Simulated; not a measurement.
# H6N2O2Ti: one molecule under many settings

How do the results and run time of H6N2O2Ti respond when the settings are drawn wide?

Computed with an electronic-structure code, Gaussian basis. Level: the settings change from run to run.

### Step 1. The geometry

An earlier PBE0-D4 in a triple-zeta def2 set relaxation fixed the geometry.

SMILES `[NH2][Ti]([NH2])([OH])[OH]`, 11 atoms, charge 0, spin multiplicity 1.

Atoms are counted from 1 here; the program's logs count them from 0.

Bond lengths: N1–Ti2 1.887 Å, N1–H6 1.010 Å, N1–H7 1.009 Å, Ti2–N3 1.886 Å, Ti2–O4 1.808 Å, Ti2–O5 1.807 Å, N3–H8 1.010 Å, N3–H9 1.010 Å, O4–H10 0.957 Å, O5–H11 0.958 Å. Angles: Ti2–N1–H6 123.4°, Ti2–N1–H7 125.2°, H6–N1–H7 110.4°, N1–Ti2–N3 107.5°, N1–Ti2–O4 107.3°, N1–Ti2–O5 110.5°, N3–Ti2–O4 112.7°, N3–Ti2–O5 106.7°, O4–Ti2–O5 112.1°, Ti2–N3–H8 125.2°, Ti2–N3–H9 123.5°, H8–N3–H9 110.3°, Ti2–O4–H10 131.2°, Ti2–O5–H11 128.7°.

### Step 2. B97M-V/cc-pVDZ

Set apart from the defaults: atoms shaken by 0.15 Å, relativity set to scalar.

Input file in.yaml:

```yaml
crystal:
  periodic: [false, false, false]
  atoms:
    - {symbol: N, position_ang: [-0.983720, 0.902972, 0.204914]}
    - {symbol: Ti, position_ang: [0.333371, -0.035428, -0.038919]}
    - {symbol: N, position_ang: [0.106740, -1.162531, 1.221253]}
    - {symbol: O, position_ang: [1.825978, 1.078994, -0.106840]}
    - {symbol: O, position_ang: [0.234693, -0.523848, -1.817006]}
    - {symbol: H, position_ang: [-1.286102, 2.267506, 0.032657]}
    - {symbol: H, position_ang: [-2.031409, 0.934343, 0.818225]}
    - {symbol: H, position_ang: [0.941284, -1.099157, 1.760043]}
    - {symbol: H, position_ang: [-0.253336, -2.059103, 1.054237]}
    - {symbol: H, position_ang: [2.634658, 1.021624, -0.580990]}
    - {symbol: H, position_ang: [-0.418628, -0.613919, -2.670671]}
basis:
  gaussian: {orbitals: cc-pVDZ}
hamiltonian: {xc: {name: B97M-V}, pseudopotentials: {relativity: scalar}}
```

Command:

```bash
$ dft run in.yaml --threads 4 --pin off --events-out ev --progress --plain --max-ram 10444MiB
```

Log:

```text
Functional definition: B97M-V
  name "B97M-V"
  cite "Mardirossian & Head-Gordon, J. Chem. Phys. 142, 074111 (2015) doi:10.1063/1.4907719"
  cite "Becke, J. Chem. Phys. 107, 8554 (1997) doi:10.1063/1.475007"
  cite "Vydrov & Van Voorhis, J. Chem. Phys. 133, 244103 (2010) doi:10.1063/1.3521275"
  # Of w^i u^j: cxij and so on, Table III.
  parameter cx00 = 1.000
  parameter cx01 = 1.308
  parameter cx02 = 1.901
  parameter cx10 = 0.416
  parameter cx11 = 3.070
  parameter css00 = 1.000
  parameter css02 = -1.855
  parameter css10 = -5.668
  parameter css32 = -20.497
  parameter css42 = -20.364
  parameter cos00 = 1.000
  parameter cos01 = 1.573
  parameter cos03 = -6.298
  parameter cos10 = 2.535
  parameter cos32 = -6.427
  parameter b = 6.0
  parameter c = 0.01
  gx(w, u) = cx00 + cx01*u + cx02*u^2 + (cx10 + cx11*u)*w
  gss(w, u) = css00 + css02*u^2 + css10*w + (css32*w^3 + css42*w^4)*u^2
  gos(w, u) = cos00 + cos01*u + cos03*u^3 + cos10*w + cos32*w^3*u^2
  exchange = spin_sum(e_x_unif_s*gx(b97_w, b97_u_x))
  correlation = spin_sum(e_c_pw_mod_same_spin*gss(b97_w, b97_u_same))
      + integral(e_c_pw_mod_opposite_spin*gos(b97_w_opposite, b97_u_opposite)) + vv10(b, c)
1479 factors; their error is unknown
mean field evaluation 1: about -30363.0912 eV, gradient 1.1e2 eV
mean field evaluation 2: about -30227.1815 eV, gradient 2.4e2 eV
mean field evaluation 4: about -30382.9129 eV, gradient 3.3e1 eV
mean field evaluation 8: about -30385.4444 eV, gradient 1.0e0 eV
mean field evaluation 16: about -30385.4043 eV, gradient 6.7e-4 eV
mean field -30385.40433966 eV, -1116.6430135155 hartree, gradient 2.5e-5 eV, S^2 0.000000; 0 other end points of the search recorded, 0 dependent functions left out
reference -30385.40446856 eV, -1116.6430182527 hartree; 29, 29 occupied and 100, 100 virtual orbitals, 1479 factors
Total energy: -30385.40446856 eV, -1116.6430182527 hartree
Relativity: scalar
```

Wall time 7 s (4 threads of Arm Neoverse V2, shared host); peak memory 0.31 GiB.

### Step 3. PBE-QIDH/def2-mTZVP

Options: unrestricted orbitals, a point charge of 0.50 e beside it, high accuracy.

Input file in.yaml:

```yaml
crystal:
  periodic: [false, false, false]
  atoms:
    - {symbol: N, position_ang: [-1.268752, 1.121848, 0.179168]}
    - {symbol: Ti, position_ang: [0.231586, 0.025408, -0.151194]}
    - {symbol: N, position_ang: [0.218849, -1.353643, 1.134648]}
    - {symbol: O, position_ang: [1.699723, 1.074733, -0.036146]}
    - {symbol: O, position_ang: [0.088865, -0.770922, -1.767056]}
    - {symbol: H, position_ang: [-1.292448, 2.109639, -0.031973]}
    - {symbol: H, position_ang: [-2.065659, 0.862667, 0.740857]}
    - {symbol: H, position_ang: [0.626879, -1.292982, 2.056688]}
    - {symbol: H, position_ang: [-0.030098, -2.309451, 0.923653]}
    - {symbol: H, position_ang: [2.462478, 1.156360, -0.608676]}
    - {symbol: H, position_ang: [-0.606124, -0.680553, -2.419470]}
basis:
  gaussian: {orbitals: def2-mTZVP, point_charges: [{charge: 0.50, position_ang: [5.456, -0.337, -0.498]}]}
magnetization: {spin_polarized: true, initial_magnetization: 0}
hamiltonian: {xc: {name: PBE-QIDH}}
accuracy: high
output: {forces: true}
```

Launched as before.

Log, cut to the lines that bear on the results:

```text
Functional definition: PBE-QIDH
  name "PBE-QIDH"
  cite "Brémond, Sancho-García, Pérez-Jiménez & Adamo, J. Chem. Phys. 141, 031101 (2014) doi:10.1063/1.4890314"
  cite "Perdew, Burke & Ernzerhof, Phys. Rev. Lett. 77, 3865 (1996) doi:10.1103/PhysRevLett.77.3865"
[...]
2705 factors; integrals over basis functions are off by at most 6.1e-9 eV
[...]
mean field -30262.37458031 eV, -1112.1217532521 hartree, gradient 5.3e-8 eV, S^2 0.000000; 0 other end points of the search recorded, 0 dependent functions left out
9 core orbitals not correlated: weight in the atoms' cores, before any rotation towards them, 1.000 or more for the frozen orbitals, at most 0.000 for the correlated occupied ones
reference -30262.37458199 eV, -1112.1217533140 hartree; 20, 20 occupied and 108, 108 virtual orbitals, 2705 factors
second order -34.77004880 eV of doubles, -0.00000000 eV of singles
[...]
Atom 1 at     0.231586     0.025408    -0.151194 Å, force    -0.679097    -0.128235     0.005019 eV/Å
Atom 2 at     0.218849    -1.353643     1.134648 Å, force     0.126701    -0.034910    -0.044997 eV/Å
Atom 3 at     1.699723     1.074733    -0.036146 Å, force     0.573927     0.207920     0.132890 eV/Å
Atom 4 at     0.088865    -0.770922    -1.767056 Å, force     0.200335    -0.094865     0.002032 eV/Å
Atom 5 at    -1.292448     2.109639    -0.031973 Å, force    -0.016812    -0.005604    -0.007108 eV/Å
Atom 6 at    -2.065659     0.862667     0.740857 Å, force     0.011607     0.003614     0.009045 eV/Å
Atom 7 at     0.626879    -1.292982     2.056688 Å, force    -0.064430    -0.005338     0.017395 eV/Å
Atom 8 at    -0.030098    -2.309451     0.923653 Å, force    -0.019161     0.006910     0.019673 eV/Å
Atom 9 at     2.462478     1.156360    -0.608676 Å, force    -0.158173     0.093177    -0.120177 eV/Å
Atom 10 at    -0.606124    -0.680553    -2.419470 Å, force    -0.104056     0.036213    -0.037696 eV/Å
Dipole moment:    -0.320727    -0.009924    -0.029730 e Å
```

Wall time 31 s (4 threads of Arm Neoverse V2, shared host); peak memory 1.1 GiB.

Largest force 0.691 eV/Å, dipole 1.55 D, ⟨S²⟩ 0.000.

### Step 4. wPBEh/6-31G

Set apart from the defaults: charge +1, multiplicity 2, coordinates scaled by 1.05, density fitting with def2-universal-jkfit.

Input file in.yaml:

```yaml
crystal:
  periodic: [false, false, false]
  atoms:
    - {symbol: N, position_ang: [-1.332189, 1.177940, 0.188127]}
    - {symbol: Ti, position_ang: [0.243165, 0.026678, -0.158754]}
    - {symbol: N, position_ang: [0.229791, -1.421326, 1.191380]}
    - {symbol: O, position_ang: [1.784709, 1.128469, -0.037953]}
    - {symbol: O, position_ang: [0.093309, -0.809468, -1.855409]}
    - {symbol: H, position_ang: [-1.357070, 2.215121, -0.033571]}
    - {symbol: H, position_ang: [-2.168942, 0.905800, 0.777900]}
    - {symbol: H, position_ang: [0.658223, -1.357631, 2.159523]}
    - {symbol: H, position_ang: [-0.031603, -2.424924, 0.969835]}
    - {symbol: H, position_ang: [2.585602, 1.214178, -0.639110]}
    - {symbol: H, position_ang: [-0.636430, -0.714581, -2.540443]}
basis:
  gaussian: {orbitals: 6-31G, fitting: {mean_field: def2-universal-jkfit}}
total_charge: 1
magnetization: {spin_polarized: true, initial_magnetization: 1}
hamiltonian: {xc: {name: wPBEh}}
output: {forces: true}
```

The command is unchanged.

Log, cut to the lines that bear on the results:

```text
Functional definition: wPBEh
  name "wPBEh"
  cite "Heyd, Scuseria & Ernzerhof, J. Chem. Phys. 118, 8207 (2003) doi:10.1063/1.1564060"
  cite "Krukau, Vydrov, Izmaylov & Scuseria, J. Chem. Phys. 125, 224106 (2006) doi:10.1063/1.2404663"
  cite "Heyd & Scuseria, J. Chem. Phys. 120, 7274 (2004) doi:10.1063/1.1668634"
  cite "Ernzerhof & Perdew, J. Chem. Phys. 109, 3313 (1998) doi:10.1063/1.476928"
  cite "Perdew, Burke & Ernzerhof, Phys. Rev. Lett. 77, 3865 (1996) doi:10.1103/PhysRevLett.77.3865"
  parent pbe
[...]
680 factors; integrals over basis functions are off by at most 2.9e-2 eV
680 factors; integrals over basis functions are off by at most 1.9e-7 eV
[...]
mean field -30267.07635901 eV, -1112.2945404324 hartree, gradient 7.0e-5 eV, S^2 0.837076; 0 other end points of the search recorded, 0 dependent functions left out
[...]
Atom 1 at     0.243165     0.026678    -0.158754 Å, force     2.286688     0.100840    -2.348615 eV/Å
Atom 2 at     0.229791    -1.421326     1.191380 Å, force     0.257744    -0.597807     0.715117 eV/Å
Atom 3 at     1.784709     1.128469    -0.037953 Å, force    -1.588508    -1.898765    -1.158508 eV/Å
Atom 4 at     0.093309    -0.809468    -1.855409 Å, force    -1.233547     1.777600     2.049625 eV/Å
Atom 5 at    -1.357070     2.215121    -0.033571 Å, force     0.120348    -1.368015     0.441006 eV/Å
Atom 6 at    -2.168942     0.905800     0.777900 Å, force     0.871885     0.255670    -1.196452 eV/Å
Atom 7 at     0.658223    -1.357631     2.159523 Å, force    -0.561166    -0.062062    -1.342215 eV/Å
Atom 8 at    -0.031603    -2.424924     0.969835 Å, force     0.282107     1.374787     0.324520 eV/Å
Atom 9 at     2.585602     1.214178    -0.639110 Å, force    -1.006708     0.053473     0.927440 eV/Å
Atom 10 at    -0.636430    -0.714581    -2.540443 Å, force     1.177877    -0.400847     0.666726 eV/Å
Dipole moment:    -0.647599    -0.056369     0.322558 e Å
```

Run time: 2 s. Hardware: 4 threads of Arm Neoverse V2, shared host; peak memory 0.31 GiB.

Largest force 3.279 eV/Å, ⟨S²⟩ 0.837.

### Step 5. PBEsol/def2-mTZVPP

Options: a point charge of 2.00 e beside it, D3(BJ) dispersion.

Input file in.yaml:

```yaml
crystal:
  periodic: [false, false, false]
  atoms:
    - {symbol: N, position_ang: [-1.268752, 1.121848, 0.179168]}
    - {symbol: Ti, position_ang: [0.231586, 0.025408, -0.151194]}
    - {symbol: N, position_ang: [0.218849, -1.353643, 1.134648]}
    - {symbol: O, position_ang: [1.699723, 1.074733, -0.036146]}
    - {symbol: O, position_ang: [0.088865, -0.770922, -1.767056]}
    - {symbol: H, position_ang: [-1.292448, 2.109639, -0.031973]}
    - {symbol: H, position_ang: [-2.065659, 0.862667, 0.740857]}
    - {symbol: H, position_ang: [0.626879, -1.292982, 2.056688]}
    - {symbol: H, position_ang: [-0.030098, -2.309451, 0.923653]}
    - {symbol: H, position_ang: [2.462478, 1.156360, -0.608676]}
    - {symbol: H, position_ang: [-0.606124, -0.680553, -2.419470]}
basis:
  gaussian: {orbitals: def2-mTZVPP, point_charges: [{charge: 2.00, position_ang: [5.004, -0.275, 0.628]}]}
hamiltonian: {xc: {name: PBEsol}, dispersion: d3bj}
```

Same command.

Log:

```text
Functional definition: PBEsol
  name "PBEsol"
  cite "Perdew et al., Phys. Rev. Lett. 100, 136406 (2008) doi:10.1103/PhysRevLett.100.136406"
  cite "Perdew, Burke & Ernzerhof, Phys. Rev. Lett. 77, 3865 (1996) doi:10.1103/PhysRevLett.77.3865"
  parent pbesol
  exchange = pbesol_x
  correlation = pbesol_c
1300 factors; their error is unknown
mean field evaluation 1: about -30204.0592 eV, gradient 1.3e2 eV
mean field evaluation 2: about -29817.0913 eV, gradient 5.1e2 eV
mean field evaluation 4: about -30210.4185 eV, gradient 1.2e2 eV
mean field evaluation 8: about -30230.9176 eV, gradient 3.2e0 eV
mean field evaluation 16: about -30230.9279 eV, gradient 5.3e-3 eV
mean field -30230.92787456 eV, -1110.9661081311 hartree, gradient 6.8e-5 eV, S^2 0.000000; 0 other end points of the search recorded, 0 dependent functions left out
reference -30230.92791810 eV, -1110.9661097313 hartree; 29, 29 occupied and 130, 130 virtual orbitals, 1300 factors
Total energy: -30231.01661512 eV, -1110.9693692868 hartree
```

It took 1.2 s on 4 threads of Arm Neoverse V2, shared host.

### Step 6. HF/pcseg-2

This run has multiplicity 3, restricted open-shell orbitals.

in.yaml, as its differences from that of step 5:

```diff
@@ -15,3 +15,4 @@
 basis:
-  gaussian: {orbitals: def2-mTZVPP, point_charges: [{charge: 2.00, position_ang: [5.004, -0.275, 0.628]}]}
-hamiltonian: {xc: {name: PBEsol}, dispersion: d3bj}
+  gaussian: {orbitals: pcseg-2}
+magnetization: {spin_polarized: false, initial_magnetization: 2}
+hamiltonian: {xc: {name: HF}}
```

Launched as before.

Log, cut to the lines that bear on the results:

```text
Functional definition: HF
  name "HF"
  cite "Fock, Z. Phys. 61, 126 (1930) doi:10.1007/BF01340294"
  parent pbe
[...]
1765 factors; their error is unknown
[...]
mean field -30223.37064955 eV, -1110.6883852345 hartree, gradient 2.6e-6 eV, S^2 2.000000; 5 other end points of the search recorded, 0 dependent functions left out
reference -30223.37064955 eV, -1110.6883852345 hartree; 30, 28 occupied and 230, 232 virtual orbitals, 1765 factors
Total energy: -30223.37064955 eV, -1110.6883852345 hartree
```

Run time: 47 s. Hardware: 4 threads of Arm Neoverse V2, shared host; peak memory 1.3 GiB.

### Step 7. revPBE0/pcseg-2

Set apart from the defaults: coordinates scaled by 1.05, D4 dispersion, relativity set to scalar.

Input file in.yaml:

```yaml
crystal:
  periodic: [false, false, false]
  atoms:
    - {symbol: N, position_ang: [-1.332189, 1.177940, 0.188127]}
    - {symbol: Ti, position_ang: [0.243165, 0.026678, -0.158754]}
    - {symbol: N, position_ang: [0.229791, -1.421326, 1.191380]}
    - {symbol: O, position_ang: [1.784709, 1.128469, -0.037953]}
    - {symbol: O, position_ang: [0.093309, -0.809468, -1.855409]}
    - {symbol: H, position_ang: [-1.357070, 2.215121, -0.033571]}
    - {symbol: H, position_ang: [-2.168942, 0.905800, 0.777900]}
    - {symbol: H, position_ang: [0.658223, -1.357631, 2.159523]}
    - {symbol: H, position_ang: [-0.031603, -2.424924, 0.969835]}
    - {symbol: H, position_ang: [2.585602, 1.214178, -0.639110]}
    - {symbol: H, position_ang: [-0.636430, -0.714581, -2.540443]}
basis:
  gaussian: {orbitals: pcseg-2}
hamiltonian: {xc: {name: revPBE0}, dispersion: d4, pseudopotentials: {relativity: scalar}}
```

Launched as before.

Log, cut to the lines that bear on the results:

```text
Functional definition: revPBE0
  name "revPBE0"
  cite "Zhang & Yang, Phys. Rev. Lett. 80, 890 (1998) doi:10.1103/PhysRevLett.80.890"
  cite "Adamo & Barone, J. Chem. Phys. 110, 6158 (1999) doi:10.1063/1.478522"
  cite "Perdew, Burke & Ernzerhof, Phys. Rev. Lett. 77, 3865 (1996) doi:10.1103/PhysRevLett.77.3865"
[...]
1447 factors; their error is unknown
[...]
mean field -30393.71976389 eV, -1116.9485997199 hartree, gradient 7.4e-5 eV, S^2 0.000000; 0 other end points of the search recorded, 0 dependent functions left out
reference -30393.71980886 eV, -1116.9486013722 hartree; 29, 29 occupied and 231, 231 virtual orbitals, 1447 factors
Total energy: -30394.18749538 eV, -1116.9657885350 hartree
Relativity: scalar
```

Wall time 2.8 s (4 threads of Arm Neoverse V2, shared host); peak memory 0.53 GiB.

### Step 8. r2SCANh/def2-mTZVP

Input file in.yaml:

```yaml
crystal:
  periodic: [false, false, false]
  atoms:
    - {symbol: N, position_ang: [-1.268752, 1.121848, 0.179168]}
    - {symbol: Ti, position_ang: [0.231586, 0.025408, -0.151194]}
    - {symbol: N, position_ang: [0.218849, -1.353643, 1.134648]}
    - {symbol: O, position_ang: [1.699723, 1.074733, -0.036146]}
    - {symbol: O, position_ang: [0.088865, -0.770922, -1.767056]}
    - {symbol: H, position_ang: [-1.292448, 2.109639, -0.031973]}
    - {symbol: H, position_ang: [-2.065659, 0.862667, 0.740857]}
    - {symbol: H, position_ang: [0.626879, -1.292982, 2.056688]}
    - {symbol: H, position_ang: [-0.030098, -2.309451, 0.923653]}
    - {symbol: H, position_ang: [2.462478, 1.156360, -0.608676]}
    - {symbol: H, position_ang: [-0.606124, -0.680553, -2.419470]}
basis:
  gaussian: {orbitals: def2-mTZVP}
hamiltonian: {xc: {name: r2SCANh}}
output: {forces: true}
```

Launched as before.

Log, cut to the lines that bear on the results:

```text
Functional definition: r2SCANh
  name "r2SCANh"
  cite "Bursch, Neugebauer, Ehlert & Grimme, J. Chem. Phys. 156, 134105 (2022) doi:10.1063/5.0086040"
  cite "Furness, Kaplan, Ning, Perdew & Sun, J. Phys. Chem. Lett. 11, 8208 (2020) doi:10.1021/acs.jpclett.0c02405"
  cite "Furness, Kaplan, Ning, Perdew & Sun, J. Phys. Chem. Lett. 11, 9248 (2020) doi:10.1021/acs.jpclett.0c03077"
  parent r2scan
[...]
1195 factors; their error is unknown
[...]
mean field -30289.06015153 eV, -1113.1024299064 hartree, gradient 5.0e-5 eV, S^2 0.000000; 0 other end points of the search recorded, 0 dependent functions left out
[...]
reference -30289.06016382 eV, -1113.1024303581 hartree; 29, 29 occupied and 108, 108 virtual orbitals, 1195 factors
Total energy: -30289.06016382 eV, -1113.1024303581 hartree
Atom 0 at    -1.268752     1.121848     0.179168 Å, force    -0.067767     0.031895    -0.030625 eV/Å
Atom 1 at     0.231586     0.025408    -0.151194 Å, force    -0.043102    -0.004168    -0.019750 eV/Å
Atom 2 at     0.218849    -1.353643     1.134648 Å, force    -0.052763    -0.044425     0.047429 eV/Å
Atom 3 at     1.699723     1.074733    -0.036146 Å, force     0.062335     0.212364     0.234902 eV/Å
Atom 4 at     0.088865    -0.770922    -1.767056 Å, force     0.198462    -0.218338    -0.126640 eV/Å
Atom 5 at    -1.292448     2.109639    -0.031973 Å, force    -0.022727     0.109244    -0.002671 eV/Å
Atom 6 at    -2.065659     0.862667     0.740857 Å, force    -0.081479     0.002297     0.072105 eV/Å
Atom 7 at     0.626879    -1.292982     2.056688 Å, force     0.052831    -0.022347     0.094773 eV/Å
Atom 8 at    -0.030098    -2.309451     0.923653 Å, force    -0.007023    -0.107381     0.004753 eV/Å
Atom 9 at     2.462478     1.156360    -0.608676 Å, force     0.146367    -0.024670    -0.172641 eV/Å
Atom 10 at    -0.606124    -0.680553    -2.419470 Å, force    -0.185134     0.065530    -0.101636 eV/Å
Dipole moment:    -0.158834    -0.009011    -0.050926 e Å
```

It took 3.3 s on 4 threads of Arm Neoverse V2, shared host; peak memory 0.38 GiB.

Largest force 0.323 eV/Å, dipole 0.80 D.

### Step 9. The runs in one table

| level | charge | multiplicity | geometry | functions | energy (eV) | time |
| --- | --- | --- | --- | --- | --- | --- |
| B97M-V/cc-pVDZ | 0 | 1 | shaken | 129 | -30385.404 | 7 s |
| PBE-QIDH/def2-mTZVP | 0 | 1 | relaxed, point charge | 137 | -30273.965 | 31 s |
| wPBEh/6-31G | 1 | 2 | scaled | 77 | -30267.076 | 2 s |
| PBEsol/def2-mTZVPP | 0 | 1 | relaxed, point charge | 159 | -30231.017 | 1.2 s |
| HF/pcseg-2 | 0 | 3 | relaxed | 260 | -30223.371 | 47 s |
| revPBE0/pcseg-2 | 0 | 1 | scaled | 260 | -30394.187 | 2.8 s |
| r2SCANh/def2-mTZVP | 0 | 1 | relaxed | 137 | -30289.060 | 3.3 s |

### Step 10. Summary of results

| quantity | value |
| --- | --- |
| runs | 7 |
| quickest | PBEsol/def2-mTZVPP, 1.2 s |
| slowest | HF/pcseg-2, 47 s |

The runs differ in state or geometry as well as level, so their energies can't be set against each other. HF/pcseg-2 took 38 times as long as PBEsol/def2-mTZVPP. The jobs differ in tasks and options as well as level. At the PBE0-D4/def2-TZVP geometry and in the same state, runs without warnings or point charges leave forces up to 0.32 eV/Å (r2SCANh/def2-mTZVP).
